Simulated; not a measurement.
**GaHCl2 (singlet): one geometry, many settings at distance Cl1–Ga2 = 2.981 Å**

What do other methods and options give for GaHCl2 (singlet) at this geometry, and how long do they take?

Method: the settings change from run to run; program: unnamed code, Gaussian basis.

47 further runs of the same task are left out: 12 for a known fault of the program, 3 for a mislabelled method, 29 that didn't finish, 3 set aside as unsound or not needed.

### Step 1. What is computed

The geometry derives from a PBE0/def2-TZVP stationary point (not a proven minimum). One bond is set to the value named and the two fragments are kept rigid. No spin-orbit coupling is included. The filled d shell of Ga may be among the frozen orbitals whatever the setting's name suggests; the logs give the count.

4 atoms, charge 0, spin multiplicity 1.

Atoms are counted from 1 here; the program's logs count them from 0.

Bond lengths: Ga2–Cl3 2.129 Å, Ga2–H4 1.545 Å. Angles: Cl3–Ga2–H4 122.3°.

### Step 2. HF/cc-pVDZ

The input, in.yaml:

```yaml
crystal:
  periodic: [false, false, false]
  atoms:
    - {symbol: Cl, position_ang: [0.000000, -0.921425, 2.338404]}
    - {symbol: Ga, position_ang: [0.000000, 0.673156, -0.180261]}
    - {symbol: Cl, position_ang: [0.000000, -0.465492, -1.978773]}
    - {symbol: H, position_ang: [0.000000, 2.218322, -0.180261]}
basis:
  gaussian: {orbitals: cc-pVDZ}
magnetization: {spin_polarized: true, initial_magnetization: 0}
hamiltonian: {xc: hf}
scf: {lower_state_search: light}
output: {orbitals: {seedname: orbitals}}
```

Command:

```bash
dft run in.yaml --threads 1 --pin off --events-out ev --progress --plain --max-ram 2393MiB
```

The log of the run:

```text
Functional definition: HF
  name "HF"
  cite "Fock, Z. Phys. 61, 126 (1930) doi:10.1007/BF01340294"
  parent pbe
  exchange = exact_x
  correlation = 0
756 factors; integrals over basis functions are off by at most 9.9e-4 eV
mean field evaluation 1: about -77355.3485 eV, gradient 1.6e1 eV
mean field evaluation 2: about -77355.3538 eV, gradient 1.6e1 eV
mean field evaluation 4: about -77357.6502 eV, gradient 1.2e0 eV
mean field evaluation 8: about -77357.6785 eV, gradient 4.3e-4 eV
mean field evaluation 16: about -77348.5414 eV, gradient 1.9e1 eV
mean field evaluation 32: about -77357.5855 eV, gradient 8.3e-1 eV
mean field -77357.67847072 eV, -2842.8422488811 hartree, gradient 6.8e-6 eV, S^2 0.000000; 0 other end points of the search recorded, 0 dependent functions left out
reference -77357.67847072 eV, -2842.8422488811 hartree; 33, 33 occupied and 35, 35 virtual orbitals, 756 factors
Total energy: -77357.67847072 eV, -2842.8422488811 hartree
```

Wall time 8 s (1 thread of Intel Xeon at 2.50GHz, shared host).

From the report: ⟨S²⟩ of the determinant 0.000 (pure singlet: 0.00).

### Step 3. BCCD/6-31G*

Changes to in.yaml since step 2:

```diff
@@ -8,6 +8,5 @@
 basis:
-  gaussian: {orbitals: cc-pVDZ}
-magnetization: {spin_polarized: true, initial_magnetization: 0}
-hamiltonian: {xc: hf}
-scf: {lower_state_search: light}
-output: {orbitals: {seedname: orbitals}}
+  gaussian: {orbitals: "6-31G*"}
+magnetization: {spin_polarized: false}
+hamiltonian: {xc: {name: PBE0}}
+correlation: {method: bccd, electrons: outside_noble_gas}
```

The command is unchanged.

The log of the run:

```text
Functional definition: PBE0
  name "PBE0"
  cite "Adamo & Barone, J. Chem. Phys. 110, 6158 (1999) doi:10.1063/1.478522"
  cite "Perdew, Burke & Ernzerhof, Phys. Rev. Lett. 77, 3865 (1996) doi:10.1103/PhysRevLett.77.3865"
  parent pbe
  parameter a = 0.25
  parameter kappa = 0.804
  parameter beta = 0.06672455060314922
  exchange = (1 - a)*pbe_x(kappa = kappa, mu = beta*pi^2/3) + a*exact_x
  correlation = pbe_c(beta = beta)
671 factors; integrals over basis functions are off by at most 3.7e-4 eV
mean field evaluation 1: about -77414.2721 eV, gradient 2.9e1 eV
mean field evaluation 2: about -77414.2853 eV, gradient 2.9e1 eV
mean field evaluation 4: about -77416.4603 eV, gradient 1.3e1 eV
mean field evaluation 8: about -77416.8787 eV, gradient 3.1e-1 eV
mean field evaluation 16: about -77416.8791 eV, gradient 3.7e-5 eV
mean field evaluation 32: about -77410.9118 eV, gradient 2.9e1 eV
mean field -77416.87905310 eV, -2845.0178301559 hartree, gradient 1.3e-6 eV, S^2 0.000000; 1 other end points of the search recorded, 0 dependent functions left out
24 core orbitals not correlated: weight in the atoms' cores, before any rotation towards them, 0.986 or more for the frozen orbitals, at most 0.016 for the correlated occupied ones
reference -77348.91760620 eV, -2842.5202930483 hartree; 9, 9 occupied and 42, 42 virtual orbitals, 671 factors
second order -8.82422037 eV of doubles, -0.29948894 eV of singles
cycle   1  -9.42874639 eV  change   -3.2e-1 eV  update   1.0e-1
cycle   2  -9.63058481 eV  change   -2.0e-1 eV  update   4.4e-2
cycle   3  -9.72499194 eV  change   -9.4e-2 eV  update   1.6e-2
cycle   4  -9.73337659 eV  change   -8.4e-3 eV  update   5.0e-3
cycle   5  -9.73133551 eV  change    2.0e-3 eV  update   2.7e-3
cycle   6  -9.73109510 eV  change    2.4e-4 eV  update   1.0e-3
cycle   7  -9.73137569 eV  change   -2.8e-4 eV  update   4.3e-4
cycle   8  -9.73152171 eV  change   -1.5e-4 eV  update   1.5e-4
cycle   9  -9.73154933 eV  change   -2.8e-5 eV  update   6.1e-5
cycle  10  -9.73154275 eV  change    6.6e-6 eV  update   2.6e-5
cycle  11  -9.73154618 eV  change   -3.4e-6 eV  update   1.1e-5
Total energy: -77358.64915237 eV, -2842.8779207741 hartree
```

It took 9.5 s on 1 thread of Intel Xeon at 2.50GHz, shared host.

From the report: correlation -9.7315 eV; largest double amplitude 0.12.

### Step 4. MP2 on RHF/STO-3G

Changes to in.yaml since step 3:

```diff
@@ -8,5 +8,6 @@
 basis:
-  gaussian: {orbitals: "6-31G*"}
+  gaussian: {orbitals: STO-3G}
 magnetization: {spin_polarized: false}
-hamiltonian: {xc: {name: PBE0}}
-correlation: {method: bccd, electrons: outside_noble_gas}
+correlation: {method: mp2, electrons: all}
+scf: {lower_state_search: off}
+output: {forces: true}
```

Same command.

The log of the run:

```text
Functional definition: HF
  name "HF"
  cite "Fock, Z. Phys. 61, 126 (1930) doi:10.1007/BF01340294"
  parent pbe
  exchange = exact_x
  correlation = 0
these checks for a lower state are left out or cut short: starts, cluster_reference, orbital_swaps, neighbouring_geometries, increment
381 factors; integrals over basis functions are off by at most 5.7e-5 eV
mean field evaluation 1: about -76477.5653 eV, gradient 2.0e1 eV
mean field evaluation 2: about -76477.5786 eV, gradient 2.0e1 eV
mean field evaluation 4: about -76481.0750 eV, gradient 1.6e0 eV
mean field evaluation 8: about -76481.1237 eV, gradient 8.1e-3 eV
mean field -76481.12086631 eV, -2810.6293510712 hartree, gradient 1.3e-6 eV, S^2 0.000000; 0 other end points of the search recorded, 0 dependent functions left out; unrestricted orbitals would lower it
reference -76481.12086631 eV, -2810.6293510712 hartree; 33, 33 occupied and 4, 4 virtual orbitals, 381 factors
second order -1.71799209 eV of doubles, -0.00000000 eV of singles
the calculation of the forces begins
mean field evaluation 16: about -76481.1209 eV, gradient 1.3e-6 eV
Total energy: -76482.83885840 eV, -2810.6924861160 hartree
Atom 0 at     0.000000    -0.921425     2.338404 Å, force    -0.000000     1.935328    -3.102956 eV/Å
Atom 1 at     0.000000     0.673156    -0.180261 Å, force     0.000000    -0.007564     0.222057 eV/Å
Atom 2 at     0.000000    -0.465492    -1.978773 Å, force    -0.000000     0.924475     2.305531 eV/Å
Atom 3 at     0.000000     2.218322    -0.180261 Å, force     0.000000    -2.852238     0.575367 eV/Å
Dipole moment:    -0.000000     0.681035    -0.503764 e Å
Checks for a lower state left out: starts, cluster_reference, orbital_swaps, neighbouring_geometries, increment
```

Wall time 1.8 s (1 thread of Intel Xeon at 2.50GHz, shared host).

### Step 5. HF/STO-3G

Changes to in.yaml since step 4:

```diff
@@ -10,4 +10,4 @@
 magnetization: {spin_polarized: false}
-correlation: {method: mp2, electrons: all}
-scf: {lower_state_search: off}
-output: {forces: true}
+hamiltonian: {xc: hf}
+accuracy: high
+output: {orbitals: {seedname: orbitals}}
```

The command is unchanged.

The log of the run:

```text
Functional definition: HF
  name "HF"
  cite "Fock, Z. Phys. 61, 126 (1930) doi:10.1007/BF01340294"
  parent pbe
  exchange = exact_x
  correlation = 0
575 factors; integrals over basis functions are off by at most 1.4e-8 eV
mean field evaluation 1: about -76477.5515 eV, gradient 2.0e1 eV
mean field evaluation 2: about -76477.5879 eV, gradient 2.0e1 eV
mean field evaluation 4: about -76481.0805 eV, gradient 1.6e0 eV
mean field evaluation 8: about -76481.1285 eV, gradient 6.2e-2 eV
mean field evaluation 16: about -76481.1209 eV, gradient 1.9e-8 eV
mean field -76481.12094465 eV, -2810.6293539501 hartree, gradient 1.9e-8 eV, S^2 0.000000; 0 other end points of the search recorded, 0 dependent functions left out
reference -76481.12094465 eV, -2810.6293539501 hartree; 33, 33 occupied and 4, 4 virtual orbitals, 575 factors
Total energy: -76481.12094465 eV, -2810.6293539501 hartree
```

Wall time 1.3 s (1 thread of Intel Xeon at 2.50GHz, shared host).

### Step 6. HF/cc-pVDZ

Changes to in.yaml since step 5:

```diff
@@ -8,6 +8,5 @@
 basis:
-  gaussian: {orbitals: STO-3G}
-magnetization: {spin_polarized: false}
+  gaussian: {orbitals: cc-pVDZ}
+magnetization: {spin_polarized: true, initial_magnetization: 0}
 hamiltonian: {xc: hf}
-accuracy: high
-output: {orbitals: {seedname: orbitals}}
+output: {forces: true, orbitals: {seedname: orbitals}}
```

The command is unchanged.

The log of the run:

```text
Functional definition: HF
  name "HF"
  cite "Fock, Z. Phys. 61, 126 (1930) doi:10.1007/BF01340294"
  parent pbe
  exchange = exact_x
  correlation = 0
756 factors; integrals over basis functions are off by at most 9.9e-4 eV
mean field evaluation 1: about -77355.3485 eV, gradient 1.6e1 eV
mean field evaluation 2: about -77355.3538 eV, gradient 1.6e1 eV
mean field evaluation 4: about -77357.6502 eV, gradient 1.2e0 eV
mean field evaluation 8: about -77357.6785 eV, gradient 4.3e-4 eV
mean field evaluation 16: about -77348.5414 eV, gradient 1.9e1 eV
mean field evaluation 32: about -77357.5855 eV, gradient 8.3e-1 eV
mean field -77357.67847072 eV, -2842.8422488811 hartree, gradient 6.8e-6 eV, S^2 0.000000; 0 other end points of the search recorded, 0 dependent functions left out
the calculation of the forces begins
reference -77357.67847072 eV, -2842.8422488811 hartree; 33, 33 occupied and 35, 35 virtual orbitals, 756 factors
Total energy: -77357.67847072 eV, -2842.8422488811 hartree
Atom 0 at     0.000000    -0.921425     2.338404 Å, force     0.000000     1.665176    -2.569928 eV/Å
Atom 1 at     0.000000     0.673156    -0.180261 Å, force     0.000000    -1.427022     1.870139 eV/Å
Atom 2 at     0.000000    -0.465492    -1.978773 Å, force     0.000000    -0.124531     0.283649 eV/Å
Atom 3 at     0.000000     2.218322    -0.180261 Å, force    -0.000000    -0.113623     0.416141 eV/Å
Dipole moment:     0.000000     0.890189    -0.840836 e Å
```

Run time: 9.5 s. Hardware: 1 thread of Intel Xeon at 2.50GHz, shared host.

From the report: ⟨S²⟩ of the determinant 0.000 (pure singlet: 0.00).

### Step 7. HF/def2-SVP

Changes to in.yaml since step 6:

```diff
@@ -8,5 +8,6 @@
 basis:
-  gaussian: {orbitals: cc-pVDZ}
-magnetization: {spin_polarized: true, initial_magnetization: 0}
+  gaussian: {orbitals: def2-SVP}
+magnetization: {spin_polarized: false}
 hamiltonian: {xc: hf}
-output: {forces: true, orbitals: {seedname: orbitals}}
+scf: {lower_state_search: off}
+output: {orbitals: {seedname: orbitals}}
```

Same command.

The log of the run:

```text
Functional definition: HF
  name "HF"
  cite "Fock, Z. Phys. 61, 126 (1930) doi:10.1007/BF01340294"
  parent pbe
  exchange = exact_x
  correlation = 0
these checks for a lower state are left out or cut short: stability, starts, cluster_reference, orbital_swaps, neighbouring_geometries, increment
690 factors; integrals over basis functions are off by at most 9.2e-4 eV
mean field evaluation 1: about -77341.2693 eV, gradient 2.3e1 eV
mean field evaluation 2: about -77341.2795 eV, gradient 2.3e1 eV
mean field evaluation 4: about -77343.6009 eV, gradient 2.3e0 eV
mean field evaluation 8: about -77343.6349 eV, gradient 1.0e-3 eV
mean field -77343.63488541 eV, -2842.3261566402 hartree, gradient 1.1e-6 eV, S^2 0.000000; 0 other end points of the search recorded, 0 dependent functions left out
reference -77343.63488541 eV, -2842.3261566402 hartree; 33, 33 occupied and 40, 40 virtual orbitals, 690 factors
Total energy: -77343.63488541 eV, -2842.3261566402 hartree
Checks for a lower state left out: stability, starts, cluster_reference, orbital_swaps, neighbouring_geometries, increment
```

Wall time 1.7 s (1 thread of Intel Xeon at 2.50GHz, shared host).

### Step 8. CISD/6-31G

Changes to in.yaml since step 7:

```diff
@@ -8,6 +8,5 @@
 basis:
-  gaussian: {orbitals: def2-SVP}
-magnetization: {spin_polarized: false}
-hamiltonian: {xc: hf}
+  gaussian: {orbitals: 6-31G}
+correlation: {active_space: {ras: {orbitals: [9, 0, 24], electrons: 18, max_holes: 2, max_particles: 2}, fixed_orbitals: true}}
 scf: {lower_state_search: off}
-output: {orbitals: {seedname: orbitals}}
+output: {forces: true}
```

Same command.

The log of the run:

```text
Functional definition: HF
  name "HF"
  cite "Fock, Z. Phys. 61, 126 (1930) doi:10.1007/BF01340294"
  parent pbe
  exchange = exact_x
  correlation = 0
these checks for a lower state are left out or cut short: starts, cluster_reference, orbital_swaps, neighbouring_geometries, increment
565 factors; integrals over basis functions are off by at most 7.1e-4 eV
mean field evaluation 1: about -77345.3431 eV, gradient 2.1e1 eV
mean field evaluation 2: about -77345.3714 eV, gradient 2.1e1 eV
mean field evaluation 4: about -77347.5480 eV, gradient 1.9e0 eV
mean field evaluation 8: about -77347.5816 eV, gradient 9.3e-4 eV
mean field -77347.58161126 eV, -2842.4711961398 hartree, gradient 2.5e-6 eV, S^2 0.000000; 0 other end points of the search recorded, 0 dependent functions left out
reference -77347.58161126 eV, -2842.4711961398 hartree; 33, 33 occupied and 24, 24 virtual orbitals, 565 factors
state -77351.24104582 eV, -2842.6056778796 hartree
the calculation of the forces begins
mean field evaluation 16: about -77347.5816 eV, gradient 2.5e-6 eV
Total energy: -77351.24104582 eV, -2842.6056778796 hartree
Atom 0 at     0.000000    -0.921425     2.338404 Å, force    -0.000000     1.444149    -2.242835 eV/Å
Atom 1 at     0.000000     0.673156    -0.180261 Å, force     0.000000    -0.924971     2.992341 eV/Å
Atom 2 at     0.000000    -0.465492    -1.978773 Å, force    -0.000000    -0.865367    -1.034137 eV/Å
Atom 3 at     0.000000     2.218322    -0.180261 Å, force     0.000000     0.346189     0.284631 eV/Å
Dipole moment:     0.000000     0.886865    -0.638443 e Å
Checks for a lower state left out: starts, cluster_reference, orbital_swaps, neighbouring_geometries, increment
```

Wall time 9.5 s (1 thread of Intel Xeon at 2.50GHz, shared host).

From the report: 35,821 determinants.

### Step 9. BCCD on RHF/cc-pVDZ

Changes to in.yaml since step 8:

```diff
@@ -8,5 +8,5 @@
 basis:
-  gaussian: {orbitals: 6-31G}
-correlation: {active_space: {ras: {orbitals: [9, 0, 24], electrons: 18, max_holes: 2, max_particles: 2}, fixed_orbitals: true}}
-scf: {lower_state_search: off}
+  gaussian: {orbitals: cc-pVDZ}
+magnetization: {spin_polarized: false}
+correlation: {method: bccd, electrons: valence, diis_vectors: 1}
 output: {forces: true}
```

The command is unchanged.

The log of the run:

```text
Functional definition: HF
  name "HF"
  cite "Fock, Z. Phys. 61, 126 (1930) doi:10.1007/BF01340294"
  parent pbe
  exchange = exact_x
  correlation = 0
756 factors; integrals over basis functions are off by at most 9.9e-4 eV
mean field evaluation 1: about -77355.3485 eV, gradient 2.3e1 eV
mean field evaluation 2: about -77355.3538 eV, gradient 2.3e1 eV
mean field evaluation 4: about -77357.6505 eV, gradient 1.7e0 eV
mean field evaluation 8: about -77357.6785 eV, gradient 6.0e-4 eV
mean field evaluation 16: about -77357.6705 eV, gradient 1.4e-1 eV
mean field -77357.67847072 eV, -2842.8422488811 hartree, gradient 2.0e-6 eV, S^2 0.000000; 0 other end points of the search recorded, 0 dependent functions left out
19 core orbitals not correlated: weight in the atoms' cores, before any rotation towards them, 1.000 or more for the frozen orbitals, at most 0.000 for the correlated occupied ones
reference -77357.67847072 eV, -2842.8422488811 hartree; 14, 14 occupied and 35, 35 virtual orbitals, 756 factors
second order -9.39399999 eV of doubles, -0.00000000 eV of singles
cycle   1  -10.01727846 eV  change   -6.2e-1 eV  update   8.8e-2
cycle   2  -10.24403658 eV  change   -2.3e-1 eV  update   3.1e-2
cycle   3  -10.26240547 eV  change   -1.8e-2 eV  update   2.2e-2
cycle   4  -10.29734556 eV  change   -3.5e-2 eV  update   1.0e-2
cycle   5  -10.30497960 eV  change   -7.6e-3 eV  update   7.1e-3
cycle   6  -10.30793379 eV  change   -3.0e-3 eV  update   3.2e-3
cycle   7  -10.30831127 eV  change   -3.8e-4 eV  update   2.4e-3
cycle   8  -10.30939678 eV  change   -1.1e-3 eV  update   1.4e-3
cycle   9  -10.30964533 eV  change   -2.5e-4 eV  update   7.5e-4
cycle  10  -10.30968773 eV  change   -4.2e-5 eV  update   3.5e-4
cycle  11  -10.30967903 eV  change    8.7e-6 eV  update   1.6e-4
cycle  12  -10.30970569 eV  change   -2.7e-5 eV  update   8.5e-5
cycle  13  -10.30970240 eV  change    3.3e-6 eV  update   4.6e-5
cycle  14  -10.30971731 eV  change   -1.5e-5 eV  update   2.4e-5
cycle  15  -10.30971473 eV  change    2.6e-6 eV  update   1.3e-5
cycle  16  -10.30971782 eV  change   -3.1e-6 eV  update   8.2e-6
cycle  17  -10.30971821 eV  change   -3.9e-7 eV  update   5.3e-6
cycle  18  -10.30972092 eV  change   -2.7e-6 eV  update   3.2e-6
the calculation of the forces begins
Total energy: -77367.98819164 eV, -2843.2211241367 hartree
Atom 0 at     0.000000    -0.921425     2.338404 Å, force    -0.000000     1.588842    -2.463037 eV/Å
Atom 1 at     0.000000     0.673156    -0.180261 Å, force     0.000000    -1.451619     2.081180 eV/Å
Atom 2 at     0.000000    -0.465492    -1.978773 Å, force     0.000000    -0.165097     0.081545 eV/Å
Atom 3 at     0.000000     2.218322    -0.180261 Å, force     0.000000     0.027874     0.300312 eV/Å
Dipole moment:    -0.000000     0.724446    -0.679387 e Å
```

It took 19 s on 1 thread of Intel Xeon at 2.50GHz, shared host.

From the report: correlation -10.3097 eV; largest double amplitude 0.11.

(Continued in part 2 of 2.)
